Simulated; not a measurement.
Molecular dynamics of Gd$_{4}$Ag$_{3}$Se$_{8}$

input.yaml

```yaml
accuracy: low
crystal:
  lattice:
    - [5.830921, 0.0, 0.0]
    - [0.0, 5.830921, 0.0]
    - [0.0, 0.0, 12.555163]
  atoms:
    - { symbol: Gd, position: [-0.10141044, -0.00576953, 0.48060951], spin: 7.0 }
    - { symbol: Gd, position: [0.35935486, -0.05927403, 0.21109921], spin: 7.0 }
    - { symbol: Ag, position: [-0.28221293, 0.53810948, 0.34369974] }
    - { symbol: Se, position: [-0.13011448, -0.11381031, 0.2145519] }
    - { symbol: Se, position: [0.66280418, 0.00814335, 0.01131675] }
    - { symbol: Se, position: [0.14468696, 0.04701718, 0.67803304] }
    - { symbol: Se, position: [0.41599905, -0.03615969, 0.42085531] }
    - { symbol: Gd, position: [0.58366549, 0.52758532, 0.98266741], spin: 7.0 }
    - { symbol: Gd, position: [0.14043576, 0.52366513, 0.75484869], spin: 7.0 }
    - { symbol: Ag, position: [0.42952245, 0.45305223, 0.53813525] }
    - { symbol: Ag, position: [0.74651593, 0.10494345, 0.78837151] }
    - { symbol: Se, position: [0.61842059, 0.65219433, 0.74852996] }
    - { symbol: Se, position: [-0.06558047, 0.49935012, 0.50991952] }
    - { symbol: Se, position: [0.43665942, 0.44135232, 0.19840077] }
    - { symbol: Se, position: [0.09790198, 0.39810578, 0.95057574] }
magnetization:
  spin_polarized: true
basis:
  ecutwfc: 420.0
kpoints:
  mp_grid: { grid: [2, 2, 1] }
hamiltonian:
  xc: pbe
  dispersion: d3bj
scf:
  occupations: { method: fermi_dirac, width: 0.05 }
  lower_state_search: "off"
md:
  timestep: 3
  n_steps: 170
  ensemble: nve
  temperature: 2400.0
  initial_velocities: maxwell_boltzmann
  seed: 774344
```

Run as:

```bash
$ dft run input.yaml --threads 4 --pin off --max-ram 10240MiB --backend cpu --events-out ev --progress --plain --runs-dir out
```

It goes on from the last frame of an earlier run, with new velocities.

Output, in part (step lines):

```
md step     0: t =     0.00 fs  T =  2400.0 K  F+E_penalty+E_count = -103874.45934204 eV  E_kin = 4.343136 eV  conserved = -103870.11620607 eV  (35 SCF iters)
[... lines left out ...]
```

The steps, from the saved trajectory:

```
time (fs)  T (K)  potential energy less start (eV)  conserved less start (meV/atom)
      0.0   2400                             0.000                             0.00
     15.0   2259                             0.256                             0.02
     30.0   1986                             0.750                             0.06
     45.0   1710                             1.249                             0.11
     60.0   1562                             1.519                             0.09
     75.0   1503                             1.624                             0.07
     90.0   1492                             1.644                             0.10
    105.0   1593                             1.462                             0.09
    120.0   1772                             1.137                             0.05
    135.0   1897                             0.911                             0.03
    150.0   1917                             0.875                             0.06
    165.0   1907                             0.893                             0.04
    180.0   1828                             1.036                             0.01
    195.0   1635                             1.386                             0.07
    210.0   1482                             1.664                             0.11
    225.0   1497                             1.635                             0.09
    240.0   1614                             1.423                             0.04
    255.0   1696                             1.275                             0.06
    270.0   1759                             1.160                             0.08
    285.0   1851                             0.994                             0.07
    300.0   1929                             0.854                             0.05
    315.0   1917                             0.874                             0.03
    330.0   1760                             1.159                             0.05
    345.0   1528                             1.580                             0.10
    360.0   1367                             1.872                             0.13
    375.0   1361                             1.881                             0.11
    390.0   1478                             1.670                             0.09
    405.0   1621                             1.411                             0.07
    420.0   1725                             1.223                             0.07
    435.0   1783                             1.118                             0.08
    450.0   1830                             1.033                             0.09
    465.0   1886                             0.932                             0.07
    480.0   1938                             0.838                             0.07
    495.0   2008                             0.711                             0.09
    510.0   2145                             0.463                             0.07
```

All steps were run. The conserved energy stayed within 0.13 meV per atom of its start (net change 0.074 meV per atom), so the integration is sound. A run of 0.51 ps of so small a system gives no equilibrium averages. Limits of this set-up: coarse k mesh, low accuracy level.

Mean squared displacements from the first frame to the last, about the centre of mass: Gd 0.35 Å², Ag 5.16 Å², Se 1.04 Å².

Last frame:

```xyz
15
Lattice="5.8309 0.0000 0.0000 0.0000 5.8309 0.0000 0.0000 0.0000 12.5552" Properties=species:S:1:pos:R:3
Gd -0.033 0.305 5.834
Gd 2.482 -0.628 2.581
Ag -0.065 3.678 3.469
Se -0.166 0.325 3.227
Se 2.898 -0.222 -0.170
Se -0.482 0.185 8.774
Se 3.067 0.221 5.654
Gd 3.597 2.582 12.534
Gd 0.332 2.726 9.275
Ag 3.229 4.018 7.207
Ag 1.566 -0.645 9.902
Se 3.369 2.542 9.615
Se 0.239 3.341 5.978
Se 2.599 2.349 2.608
Se 0.552 2.939 12.254
```

Time of the run: 36 min on 4 threads of Arm Neoverse V2, on a shared host, peak memory 1.7 GiB.
